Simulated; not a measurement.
# SrCl7: what a guessed cell relaxes into, part 2 of 3

The task: take a trial cell of SrCl7 to zero force and stress.

DFT PBE, scalar-relativistic, plane waves, PAW. Earlier steps stand in the parts before.

## 3. Relaxation on the finer mesh

input.yaml reads:

```yaml
crystal:
  lattice:
    - [0.0, 4.81267518, 4.81267518]
    - [4.81267518, 0.0, 4.81267518]
    - [4.81267518, 4.81267518, 0.0]
  atoms:
    - { symbol: Sr, position: [0.0, 0.0, 0.0] }
    - { symbol: Cl, position: [0.5, 0.0, 0.0] }
    - { symbol: Cl, position: [0.0, 0.5, 0.5] }
    - { symbol: Cl, position: [0.0, 0.5, 0.0] }
    - { symbol: Cl, position: [0.5, 0.0, 0.5] }
    - { symbol: Cl, position: [0.0, 0.0, 0.5] }
    - { symbol: Cl, position: [0.5, 0.5, 0.0] }
    - { symbol: Cl, position: [0.5, 0.5, 0.5] }
basis:
  ecutwfc: 420
kpoints:
  mp_grid: { grid: [8, 8, 8] }
hamiltonian:
  xc: pbe
scf:
  occupations: { method: gaussian, width: 0.1 }
output:
  forces: true
  stress: true
  eigenvalues: true
  write_density: true
  write_potential: true
  elf: true
  volumetric_format: npy
relax:
  adjacent_minimum: "off"
  f_tol: 0.01
  max_steps: 80
  cell: { stress_tol: 0.05 }
```

Run with:

```sh
> dft run input.yaml --threads 1 --pin off --max-ram 2048MiB --backend cpu --events-out ev --progress --plain --runs-dir out
```

Log:

```text
Warning: RAYON_NUM_THREADS=1 ignored (pool sized by the plan → 1); use --threads N
Engine: dft, aarch64-unknown-linux-gnu
Pseudopotentials: kind: paw
Pseudopotential: Sr, paw, valence charge 10, recommended cutoff 420 eV (normal), Sr.paw
Pseudopotential: Cl, paw, valence charge 7, recommended cutoff 420 eV (normal), Cl.paw
Functional definition: PBE
  parameter kappa = 0.804
  parameter beta = 0.06672455060314922
  exchange = pbe_x(kappa = kappa, mu = beta*pi^2/3)
  correlation = pbe_c(beta = beta)
Crystal: 8 atoms, lattice volume = 222.941 Å³
Basis set: ecut = 420 eV, 4285 PW (Γ), exchange–correlation on 96×96×96 points (8 copies of the dense FFT grid, shifted against one another)
Bands: 38, of which v1, the nominal top of the filled ones, is band 30 counted from 1 (29 counted from 0)
Symmetry: 48 space group operations
Space group: Fm-3m (ITA 225), of the structure as read, at distance tolerance 6.1e-5 Å
k-points: 29 of 512
Non-local potential: Sr, projectors of the file, l = 0: 3, l = 1: 2, l = 2: 2
Non-local potential: Cl, projectors of the file, l = 0: 2, l = 1: 2, l = 2: 2
PAW form: soft (Blöchl's): semilocal exchange-correlation on the pseudo side does not see the compensation charge
PAW one-centre angular grid: Sr, 110 points (default); XC on 64 Gauss nodes
PAW one-centre angular grid: Cl, 110 points (default); XC on 64 Gauss nodes
Initial density: superposition of atomic densities (neutral atoms: chi_scale 0, normalization atom), corrected by the library's trained network
Initial wavefunctions: pseudopotential atomic-orbital guess
Functional: x = pbe(κ = 0.804, μ = 0.2195149727645171), c = pbe(β = 0.06672455060314922)
SCF iter   1: F=—  HF=-11102.707603 eV  |F-HF|=—  |Δ(HF+E_count)|=         —  Δρ=3.07e-3  dr2=1.94e-2  ethr=1.77e-3  ⟨swp⟩=9.7  Hψ=6036  notcnv=0  defer=28
preconditioner: auto → Kerker (q_TF=auto, 2.186 Å⁻¹)  [metal: Δε(μ)=0.007 eV  Ē_g=10.294 eV  σ=0.100 eV  W_gap=0.04  n_scr=50 (ndim 8)  ℏωp=18.8 eV  f_vac=0.002  D(μ)=19.57/eV (n_scr^D=258)]
SCF iter   2: F=—  HF=-11102.707246 eV  |F-HF|=—  |Δ(HF+E_count)|=   3.57e-4  Δρ=1.53e-3  dr2=9.51e-3  ethr=3.29e-5  ⟨swp⟩=2.1  Hψ=1601  notcnv=0  defer=32
SCF iter   3: F=—  HF=-11102.706271 eV  |F-HF|=—  |Δ(HF+E_count)|=   9.75e-4  Δρ=3.97e-4  dr2=8.01e-4  ethr=1.61e-5  ⟨swp⟩=1.0  Hψ=1058  notcnv=0  defer=32
SCF iter   4: F=—  HF=-11102.706212 eV  |F-HF|=—  |Δ(HF+E_count)|=   5.90e-5  Δρ=1.31e-4  dr2=7.37e-5  ethr=1.36e-6  ⟨swp⟩=1.3  Hψ=1335  notcnv=0  defer=32
SCF iter   5: F=—  HF=-11102.706052 eV  |F-HF|=—  |Δ(HF+E_count)|=   1.59e-4  Δρ=3.21e-5  dr2=7.30e-6  ethr=1.25e-7  ⟨swp⟩=2.4  Hψ=1608  notcnv=0  defer=32
SCF iter   6: F=—  HF=-11102.706051 eV  |F-HF|=—  |Δ(HF+E_count)|=   9.76e-7  Δρ=1.31e-5  dr2=9.41e-7  ethr=1.24e-8  ⟨swp⟩=2.4  Hψ=1923  notcnv=0  defer=32
SCF iter   7: F=—  HF=-11102.706051 eV  |F-HF|=—  |Δ(HF+E_count)|=   2.24e-8  Δρ=4.32e-6  dr2=1.19e-7  ethr=1.60e-9  ⟨swp⟩=2.1  Hψ=1462  notcnv=0  defer=32
SCF iter   8: F=-11102.706051 eV  HF=-11102.706051 eV  |F-HF|=2.32e-9  |Δ(HF+E_count)|=   4.68e-8  Δρ=1.15e-6  dr2=5.28e-9  ethr=1.69e-10  ⟨swp⟩=14.8  Hψ=8757  notcnv=0
SCF 1 converged in 8 iterations: F = -11102.706051 eV  dr2 = 5.28e-9
relax step   1: F+E_penalty+E_count = -11102.70605139 eV  Δ(F+E_penalty+E_count) = +0.000e0 eV  max|allowed force component| = 1.420e-29 eV/Å  Δτ_max = 0.0000 Å  P = -3.570 GPa  Ω = 222.941 Å³  (8 SCF iters, dr2 threshold 1.00e-7 eV, accepted)
Crystal: 8 atoms, lattice volume = 201.743 Å³
Basis set: ecut = 420 eV, 3839 PW (Γ), exchange–correlation on 96×96×96 points (8 copies of the dense FFT grid, shifted against one another)
Initial density: handed on by an earlier stage of this run
Initial wavefunctions: those handed on with the density
iter 1 solved again at ethr=6.83e-4 eV; its pass at ethr=3.10e-3 eV (dr2=4.03e-1 eV) is discarded
SCF iter   1: F=—  HF=-11103.156933 eV  |F-HF|=—  |Δ(HF+E_count)|=         —  Δρ=7.27e-3  dr2=4.02e-1  ethr=6.83e-4  ⟨swp⟩=2.0  Hψ=5163  notcnv=0
preconditioner: auto → Kerker (q_TF=auto, 2.223 Å⁻¹)  [metal: Δε(μ)=0.001 eV  Ē_g=10.479 eV  σ=0.100 eV  W_gap=0.01  n_scr=26 (ndim 8)  ℏωp=19.7 eV  f_vac=0.000  D(μ)=16.47/eV (n_scr^D=180)]
SCF iter   2: F=—  HF=-11103.129276 eV  |F-HF|=—  |Δ(HF+E_count)|=   2.77e-2  Δρ=4.04e-3  dr2=1.44e-1  ethr=6.81e-4  ⟨swp⟩=1.0  Hψ=1102  notcnv=0
SCF iter   3: F=—  HF=-11103.100908 eV  |F-HF|=—  |Δ(HF+E_count)|=   2.84e-2  Δρ=1.34e-3  dr2=1.63e-2  ethr=2.45e-4  ⟨swp⟩=2.9  Hψ=1357  notcnv=0
SCF iter   4: F=—  HF=-11103.096073 eV  |F-HF|=—  |Δ(HF+E_count)|=   4.83e-3  Δρ=6.86e-4  dr2=2.35e-3  ethr=2.76e-5  ⟨swp⟩=2.5  Hψ=1570  notcnv=0
SCF iter   5: F=—  HF=-11103.095873 eV  |F-HF|=—  |Δ(HF+E_count)|=   2.00e-4  Δρ=1.93e-4  dr2=1.79e-4  ethr=3.98e-6  ⟨swp⟩=2.3  Hψ=1936  notcnv=0
SCF iter   6: F=—  HF=-11103.095757 eV  |F-HF|=—  |Δ(HF+E_count)|=   1.16e-4  Δρ=4.34e-5  dr2=9.97e-6  ethr=3.04e-7  ⟨swp⟩=1.0  Hψ=1102  notcnv=0
SCF iter   7: F=-11103.095760 eV  HF=-11103.095760 eV  |F-HF|=1.70e-7  |Δ(HF+E_count)|=   2.60e-6  Δρ=8.28e-6  dr2=2.85e-7  ethr=1.36e-9  ⟨swp⟩=11.3  Hψ=10232  notcnv=0
SCF 2 converged in 7 iterations: F = -11103.095760 eV  dr2 = 2.85e-7
relax step   2: F+E_penalty+E_count = -11103.09576007 eV  Δ(F+E_penalty+E_count) = -3.897e-1 eV  max|allowed force component| = 6.262e-30 eV/Å  Δτ_max = 0.0000 Å  P = -2.138 GPa  Ω = 201.743 Å³  energy of the carried Pulay correction = +1.471e-4 eV  (7 SCF iters, dr2 threshold 8.00e-7 eV, accepted)
Crystal: 8 atoms, lattice volume = 176.742 Å³
Basis set: ecut = 420 eV, 3479 PW (Γ), exchange–correlation on 96×96×96 points (8 copies of the dense FFT grid, shifted against one another)
iter 1 solved again at ethr=9.83e-4 eV; its pass at ethr=3.10e-3 eV (dr2=5.80e-1 eV) is discarded
SCF iter   1: F=—  HF=-11103.282987 eV  |F-HF|=—  |Δ(HF+E_count)|=         —  Δρ=9.33e-3  dr2=5.80e-1  ethr=9.83e-4  ⟨swp⟩=1.4  Hψ=5783  notcnv=0
preconditioner: auto → Kerker (q_TF=auto, 2.272 Å⁻¹)  [metal: Δε(μ)=0.008 eV  Ē_g=10.961 eV  σ=0.100 eV  W_gap=0.05  n_scr=26 (ndim 8)  ℏωp=21.1 eV  f_vac=0.000  D(μ)=13.46/eV (n_scr^D=168)]
SCF iter   2: F=—  HF=-11103.235108 eV  |F-HF|=—  |Δ(HF+E_count)|=   4.79e-2  Δρ=5.42e-3  dr2=2.28e-1  ethr=9.83e-4  ⟨swp⟩=1.0  Hψ=1102  notcnv=0
SCF iter   3: F=—  HF=-11103.184725 eV  |F-HF|=—  |Δ(HF+E_count)|=   5.04e-2  Δρ=1.72e-3  dr2=2.48e-2  ethr=3.86e-4  ⟨swp⟩=3.0  Hψ=1412  notcnv=0
SCF iter   4: F=—  HF=-11103.176667 eV  |F-HF|=—  |Δ(HF+E_count)|=   8.06e-3  Δρ=7.52e-4  dr2=2.06e-3  ethr=4.20e-5  ⟨swp⟩=2.5  Hψ=1667  notcnv=0  defer=1
SCF iter   5: F=—  HF=-11103.176696 eV  |F-HF|=—  |Δ(HF+E_count)|=   2.91e-5  Δρ=1.88e-4  dr2=1.40e-4  ethr=3.49e-6  ⟨swp⟩=2.9  Hψ=2057  notcnv=0  defer=1
SCF iter   6: F=—  HF=-11103.176571 eV  |F-HF|=—  |Δ(HF+E_count)|=   1.25e-4  Δρ=3.98e-5  dr2=7.53e-6  ethr=2.37e-7  ⟨swp⟩=1.0  Hψ=1101  notcnv=0  defer=1
SCF iter   7: F=-11103.176573 eV  HF=-11103.176573 eV  |F-HF|=3.75e-8  |Δ(HF+E_count)|=   1.53e-6  Δρ=8.16e-6  dr2=2.80e-7  ethr=1.36e-9  ⟨swp⟩=14.0  Hψ=10105  notcnv=0
SCF 3 converged in 7 iterations: F = -11103.176573 eV  dr2 = 2.80e-7
relax step   3: F+E_penalty+E_count = -11103.17657287 eV  Δ(F+E_penalty+E_count) = -8.081e-2 eV  max|allowed force component| = 5.037e-30 eV/Å  Δτ_max = 0.0000 Å  P = +1.615 GPa  Ω = 176.742 Å³  energy of the carried Pulay correction = +3.408e-4 eV  (7 SCF iters, dr2 threshold 8.00e-7 eV, accepted)
Crystal: 8 atoms, lattice volume = 185.277 Å³
Basis set: ecut = 420 eV, 3695 PW (Γ), exchange–correlation on 96×96×96 points (8 copies of the dense FFT grid, shifted against one another)
iter 1 solved again at ethr=1.39e-4 eV; its pass at ethr=3.10e-3 eV (dr2=8.17e-2 eV) is discarded
SCF iter   1: F=—  HF=-11103.232458 eV  |F-HF|=—  |Δ(HF+E_count)|=         —  Δρ=3.42e-3  dr2=8.26e-2  ethr=1.39e-4  ⟨swp⟩=1.8  Hψ=5140  notcnv=0
preconditioner: auto → Kerker (q_TF=auto, 2.255 Å⁻¹)  [metal: Δε(μ)=0.011 eV  Ē_g=11.085 eV  σ=0.100 eV  W_gap=0.06  n_scr=26 (ndim 8)  ℏωp=20.6 eV  f_vac=0.000  D(μ)=15.70/eV (n_scr^D=168)]
SCF iter   2: F=—  HF=-11103.225443 eV  |F-HF|=—  |Δ(HF+E_count)|=   7.02e-3  Δρ=1.95e-3  dr2=3.20e-2  ethr=1.39e-4  ⟨swp⟩=1.0  Hψ=1102  notcnv=0
SCF iter   3: F=—  HF=-11103.218220 eV  |F-HF|=—  |Δ(HF+E_count)|=   7.22e-3  Δρ=6.40e-4  dr2=3.39e-3  ethr=5.42e-5  ⟨swp⟩=1.0  Hψ=1102  notcnv=0
SCF iter   4: F=—  HF=-11103.217017 eV  |F-HF|=—  |Δ(HF+E_count)|=   1.20e-3  Δρ=3.22e-4  dr2=4.68e-4  ethr=5.74e-6  ⟨swp⟩=2.2  Hψ=1695  notcnv=0
SCF iter   5: F=—  HF=-11103.216854 eV  |F-HF|=—  |Δ(HF+E_count)|=   1.63e-4  Δρ=4.64e-5  dr2=4.99e-6  ethr=7.93e-7  ⟨swp⟩=2.8  Hψ=1905  notcnv=0
SCF iter   6: F=-11103.216859 eV  HF=-11103.216858 eV  |F-HF|=1.62e-7  |Δ(HF+E_count)|=   4.83e-6  Δρ=1.09e-5  dr2=4.60e-7  ethr=1.36e-9  ⟨swp⟩=15.1  Hψ=10537  notcnv=0
SCF 4 converged in 6 iterations: F = -11103.216859 eV  dr2 = 4.60e-7
relax step   4: F+E_penalty+E_count = -11103.21685854 eV  Δ(F+E_penalty+E_count) = -4.029e-2 eV  max|allowed force component| = 6.927e-30 eV/Å  Δτ_max = 0.0000 Å  P = -0.024 GPa  Ω = 185.277 Å³  energy of the carried Pulay correction = +2.720e-4 eV  (6 SCF iters, dr2 threshold 8.00e-7 eV, accepted)
Basis set: ecut = 420 eV, 3695 PW (Γ), exchange–correlation on 90×90×90 points (8 copies of the dense FFT grid, shifted against one another)
Initial wavefunctions: pseudopotential atomic-orbital guess (no wavefunctions were taken with the density)
iter 1 solved again at ethr=3.70e-8 eV; its pass at ethr=3.10e-3 eV (dr2=2.18e-5 eV) is discarded
SCF iter   1: F=—  HF=-11103.216476 eV  |F-HF|=—  |Δ(HF+E_count)|=         —  Δρ=3.11e-5  dr2=5.81e-7  ethr=3.70e-8  ⟨swp⟩=4.7  Hψ=10129  notcnv=0
preconditioner: auto → Kerker (q_TF=auto, 2.255 Å⁻¹)  [metal: Δε(μ)=0.009 eV  Ē_g=11.012 eV  σ=0.100 eV  W_gap=0.05  n_scr=26 (ndim 8)  ℏωp=20.6 eV  f_vac=0.000  D(μ)=15.49/eV (n_scr^D=168)]
SCF iter   2: F=—  HF=-11103.216614 eV  |F-HF|=—  |Δ(HF+E_count)|=   1.38e-4  Δρ=1.71e-5  dr2=2.51e-7  ethr=9.84e-10  ⟨swp⟩=2.2  Hψ=1729  notcnv=0
SCF iter   3: F=—  HF=-11103.216615 eV  |F-HF|=—  |Δ(HF+E_count)|=   6.14e-7  Δρ=2.85e-6  dr2=2.71e-8  ethr=4.26e-10  ⟨swp⟩=2.5  Hψ=2043  notcnv=0
SCF iter   4: F=—  HF=-11103.216615 eV  |F-HF|=—  |Δ(HF+E_count)|=   1.96e-8  Δρ=1.33e-6  dr2=5.67e-9  ethr=4.59e-11  ⟨swp⟩=2.3  Hψ=1829  notcnv=0
SCF iter   5: F=—  HF=-11103.216615 eV  |F-HF|=—  |Δ(HF+E_count)|=  5.35e-10  Δρ=4.38e-7  dr2=7.52e-10  ethr=9.61e-12  ⟨swp⟩=1.1  Hψ=1105  notcnv=0
SCF iter   6: F=-11103.216615 eV  HF=-11103.216615 eV  |F-HF|=2.73e-11  |Δ(HF+E_count)|=  1.06e-10  Δρ=1.17e-7  dr2=5.67e-11  ethr=1.00e-12  ⟨swp⟩=6.4  Hψ=6612  notcnv=0
SCF 5 converged in 6 iterations: F = -11103.216615 eV  dr2 = 5.67e-11
relax step   5: F+E_penalty+E_count = -11103.21661463 eV  Δ(F+E_penalty+E_count) = +2.439e-4 eV  max|allowed force component| = 5.834e-30 eV/Å  Δτ_max = 0.0000 Å  P = -0.024 GPa  Ω = 185.277 Å³  stress off target by 2.35e-2 GPa  SCF on the basis re-selected at this cell (its energy is not comparable with the rows above)  (6 SCF iters)
basis re-selected at this cell: Δ(F+E_penalty+E_count) = +2.439e-4 eV, ΔP = +0.001 GPa vs the last step (what re-selecting the basis moved, of the pressure what is left beyond the Pulay correction that the steps carried, after the strain that the cell walked since its last selection, with what the two solves' SCF thresholds leave and, on support functions, any second-order correction that the steps lacked; it is no measure of the basis error at this ecutwfc). The dense FFT grid was sized anew with the basis: this SCF ran on 45×45×45 points, the steps before it on 48×48×48, so part of this shift can come from that change (see relax.cell in the input reference). This SCF's stress stands 2.35e-2 GPa from its target on what of the cell is left free (relax.cell.stress_tol is 5.00e-2 GPa) and its largest allowed force component is 5.83e-30 eV/Å (relax.f_tol is 1.00e-2 eV/Å): within both
SCF converged after 6 iterations
Free energy (F): -11103.216615 eV
Harris-Foulkes:  -11103.216615 eV  (|F-HF|=2.73e-11)
Internal energy: -11103.139160 eV  (E = F + TS)
E sigma→0 (E₀):  -11103.177887 eV
Entropy (-TS):   -0.077455 eV (-9.682 meV/atom)
Fermi energy:    3.567628 eV
--- Per-component energies (eV) ---
  E_band       = -203.674378
  E_kinetic    = 1357.893185
  E_local      = -1941.935643  (includes V_loc(G=0)·N_el)
  E_nonlocal   = 401.952493
  E_hartree    = 499.392121
  E_xc         = -914.598152
  E_vxc        = -1004.733625  (∫ρ·V_xc dr)
  E_paw        = -7306.800355  (= ΣΔE_a)
  E_vpaw       = -15.635761  (= ΣTr[D̂ρ^β])
  E_aug_tail   = 0.000650  (compensation charges beyond the density's cutoff)
  E_ewald      = -3199.043460
  E_smearing   = -0.077455  (= −TS)
  E_closure    = -0.000000  (closes the sum)
  Σ components = -11103.216615   (vs F -11103.216615, Δ=0.00e0)
--- Forces (eV/Å), atoms counted from 1 ---
  atom   1  Sr    -0.00000000     0.00000000     0.00000000
  atom   2  Cl     0.00000000    -0.00000000     0.00000000
  atom   3  Cl     0.00000000    -0.00000000    -0.00000000
  atom   4  Cl     0.00000000    -0.00000000     0.00000000
  atom   5  Cl     0.00000000    -0.00000000     0.00000000
  atom   6  Cl     0.00000000    -0.00000000     0.00000000
  atom   7  Cl     0.00000000    -0.00000000     0.00000000
  atom   8  Cl     0.00000000     0.00000000    -0.00000000
  max |Σ_I F_I| component: 2.91e-29 eV/Å
--- Stress (GPa, compression-positive) ---
       -0.023521       0.000000       0.000000
        0.000000      -0.023521       0.000000
        0.000000       0.000000      -0.023521
  P = ⅓ Tr σ = -0.0235 GPa (-0.235 kbar)
--- Band table (eV; the first three rows and the last of 29) ---
  k-point 0: bands = ["-30.1784", "-12.1610", "-12.1610", "-12.1610", "-11.1139", "-9.9251", "-9.9251", "-9.9251", "-9.6618", "-9.4616", "-9.4616", "-0.4257", "-0.2100", "-0.2100", "-0.2100", "0.4447", "0.4447", "0.4447", "2.4534", "2.4534", "2.4534", "3.0267", "3.0267", "3.0267", "3.6233", "3.6233", "3.6233", "3.7311", "3.7311", "4.0999", "4.0999", "4.0999", "8.7744", "9.0398", "9.0398", "9.4707", "9.4707", "9.4707"]
  k-point 1: bands = ["-30.1784", "-12.1799", "-12.1641", "-12.1641", "-11.0611", "-9.9596", "-9.9063", "-9.9063", "-9.6711", "-9.4786", "-9.4786", "-0.3449", "-0.1495", "-0.1495", "-0.0963", "0.3955", "0.5126", "0.5126", "2.3536", "2.3536", "2.4874", "2.8919", "3.0139", "3.0139", "3.5012", "3.5012", "3.5753", "3.6906", "3.6906", "3.8791", "4.0766", "4.0766", "8.9637", "9.1644", "9.1644", "9.5911", "9.6332", "9.6332"]
  k-point 2: bands = ["-30.1783", "-12.2214", "-12.1714", "-12.1714", "-10.9190", "-10.0752", "-9.8541", "-9.8541", "-9.6794", "-9.5266", "-9.5266", "-0.1718", "0.0144", "0.0144", "0.2520", "0.3108", "0.7038", "0.7038", "2.0984", "2.0984", "2.5524", "2.5841", "2.9491", "2.9491", "3.1714", "3.1714", "3.3087", "3.4453", "3.6568", "3.6568", "4.0197", "4.0197", "9.2986", "9.3946", "9.3946", "10.0971", "10.1370", "10.1370"]
  k-point 28: bands = ["-30.1782", "-12.2374", "-12.2374", "-12.2075", "-10.2676", "-10.2011", "-10.2011", "-9.9813", "-9.5879", "-9.5879", "-9.5567", "0.3396", "0.7574", "0.7574", "0.9448", "0.9785", "1.0044", "1.3918", "1.3918", "1.3999", "1.8050", "1.8050", "1.8617", "2.6212", "2.7708", "2.9484", "2.9791", "2.9791", "3.2011", "3.5599", "3.5599", "3.6177", "10.3410", "10.4934", "10.5098", "10.5098", "11.5665", "11.9847"]
--- Relaxed structure (4 steps of the walk, 4 accepted, 1 SCFs on fresh bases) ---
  F+E_penalty+E_count = -11103.21661463 eV   max|allowed force component| = 5.834e-30 eV/Å   (the final SCF, on the basis selected at the relaxed cell)
  cell:  # Å, volume = 185.2775 Å³
    - [9.681208451929962e-34, 4.524780718835253, 4.524780718835253]
    - [4.524780718835253, -1.0190745655219518e-33, 4.524780718835253]
    - [4.524780718835253, 4.524780718835253, 2.5476860164477946e-34]
  atoms:
    - { symbol: Sr, position: [-3.4729047188478947e-35, 3.4312194409042976e-35, 2.3838768325208732e-35] }
    - { symbol: Cl, position: [0.5, 0.0, 0.0] }
    - { symbol: Cl, position: [0.0, 0.5, 0.5] }
    - { symbol: Cl, position: [0.0, 0.5, 0.0] }
    - { symbol: Cl, position: [0.5, 0.0, 0.5] }
    - { symbol: Cl, position: [1.4701574655949513e-35, 1.4701574655949513e-35, 0.5] }
    - { symbol: Cl, position: [0.5, 0.5, 0.0] }
    - { symbol: Cl, position: [0.5, 0.5, 0.5] }
```

Wall time 74 s (1 thread of Arm Neoverse V2, shared host); peak memory 0.53 GiB.

Step by step:

| step | energy from step 1 (eV/cell) | largest force component (eV/Å) | pressure (GPa) | volume (Å³) |
| --- | --- | --- | --- | --- |
| 1 | 0.0000 | 0.0000 | -3.57 | 222.94 |
| 2 | -0.3897 | 0.0000 | -2.14 | 201.74 |
| 3 | -0.4705 | 0.0000 | 1.61 | 176.74 |
| 4 | -0.5108 | 0.0000 | -0.02 | 185.28 |
| 5 | -0.5106 | 0.0000 | -0.02 | 185.28 |

Step 1 is the start. Step 5 repeats the geometry before it on a plane-wave basis chosen anew for that cell, so its energy need not be comparable with the rows above.

Lengths and angles in the start's conventional setting:

|  | before | after | change |
| --- | --- | --- | --- |
| a (Å) | 9.625 | 9.050 | -6.0 % |
| b (Å) | 9.625 | 9.050 | -6.0 % |
| c (Å) | 9.625 | 9.050 | -6.0 % |
| volume (Å³/atom) | 27.87 | 23.16 | -16.9 % |
| shortest distance (Å) | 3.403 | 3.200 | -6.0 % |
| space group (0.01 Å) | Fm-3m | Fm-3m | same |

The run keeps the 48 symmetry operations of the start, so it could not have lowered the symmetry.

The maps below are laid out on this run's own conventional cell (a, b, c = 9.050, 9.050, 9.050 Å).

Density in a lattice plane of the grid's cell (edges 9.05 and 9.05 Å, at 0.000 of the third edge), which holds Sr and Cl.

Ten even steps from ' ' (-0.24 e/Å³) to '@' (2.60 e/Å³):
```
@@@@==....      ....--******--....      ....==@@
==--..................::--::..................--
..........::--::..................::--::........
    ....--******--....      ....--******--....  
    ..::++++..++++::..      ..::++++..++++::..  
    ....--******--....      ....--******--....  
..........::--::..................::--::........
--::..................--==--..................::
****--....      ....==@@@@@@==....      ....--**
  ++==....      ....**@@==@@**....      ....==++
****--....      ....==@@@@@@==....      ....--**
--::..................--==--..................::
..........::--::..................::--::........
    ....--******--....      ....--******--....  
    ..::++++..++++::..      ..::++++..++++::..  
    ....--******--....      ....--******--....  
..........::--::..................::--::........
==--..................::--::..................--
@@@@==....      ....--******--....      ....==@@
==@@**....      ....==++  ++==....      ....**@@
```
Columns run along the first of these edges and rows up along the second, over one cell in 24 and 20 even steps from the bottom left corner. Atoms in the plane (fractional): Sr at (0.00, 0.00), Sr at (0.50, 0.50), Cl at (0.25, 0.25), Cl at (0.75, 0.75), Cl at (0.25, 0.75), Cl at (0.75, 0.25), Cl at (0.00, 0.50), Cl at (0.50, 1.00).

ELF in the same plane.

Values, 12 rows by 12 columns:
```
0.86 0.60 0.07 0.26 0.06 0.75 0.87 0.75 0.06 0.26 0.07 0.59
0.04 0.07 0.83 0.87 0.74 0.06 0.21 0.06 0.74 0.87 0.83 0.07
0.01 0.26 0.87 0.30 0.87 0.26 0.01 0.26 0.87 0.31 0.87 0.26
0.21 0.06 0.74 0.87 0.83 0.07 0.04 0.07 0.83 0.87 0.74 0.06
0.87 0.75 0.06 0.26 0.07 0.60 0.86 0.59 0.07 0.26 0.06 0.75
0.22 0.87 0.21 0.01 0.04 0.86 0.00 0.86 0.04 0.01 0.21 0.87
0.87 0.75 0.06 0.26 0.07 0.59 0.86 0.60 0.07 0.26 0.06 0.75
0.21 0.06 0.74 0.87 0.83 0.07 0.04 0.07 0.83 0.87 0.74 0.06
0.01 0.26 0.87 0.31 0.87 0.26 0.01 0.26 0.87 0.30 0.87 0.26
0.04 0.07 0.83 0.87 0.74 0.06 0.21 0.06 0.74 0.87 0.83 0.07
0.86 0.59 0.07 0.26 0.06 0.75 0.87 0.75 0.06 0.26 0.07 0.60
0.00 0.86 0.04 0.01 0.21 0.87 0.22 0.87 0.21 0.01 0.04 0.86
```
Columns run along the first of these edges and rows up along the second, over one cell in 12 and 12 even steps from the bottom left corner. Atoms in the plane (fractional): Sr at (0.00, 0.00), Sr at (0.50, 0.50), Cl at (0.25, 0.25), Cl at (0.75, 0.75), Cl at (0.25, 0.75), Cl at (0.75, 0.25), Cl at (0.00, 0.50), Cl at (0.50, 1.00).

Both are smooth fields of the valence electrons: close to the nuclei they are not physical.

Maxima of ELF outside the ion cores: 0.89 in the shell around Cl, 0.8 Å from Cl.

(Part 2 of 3 ends here.)
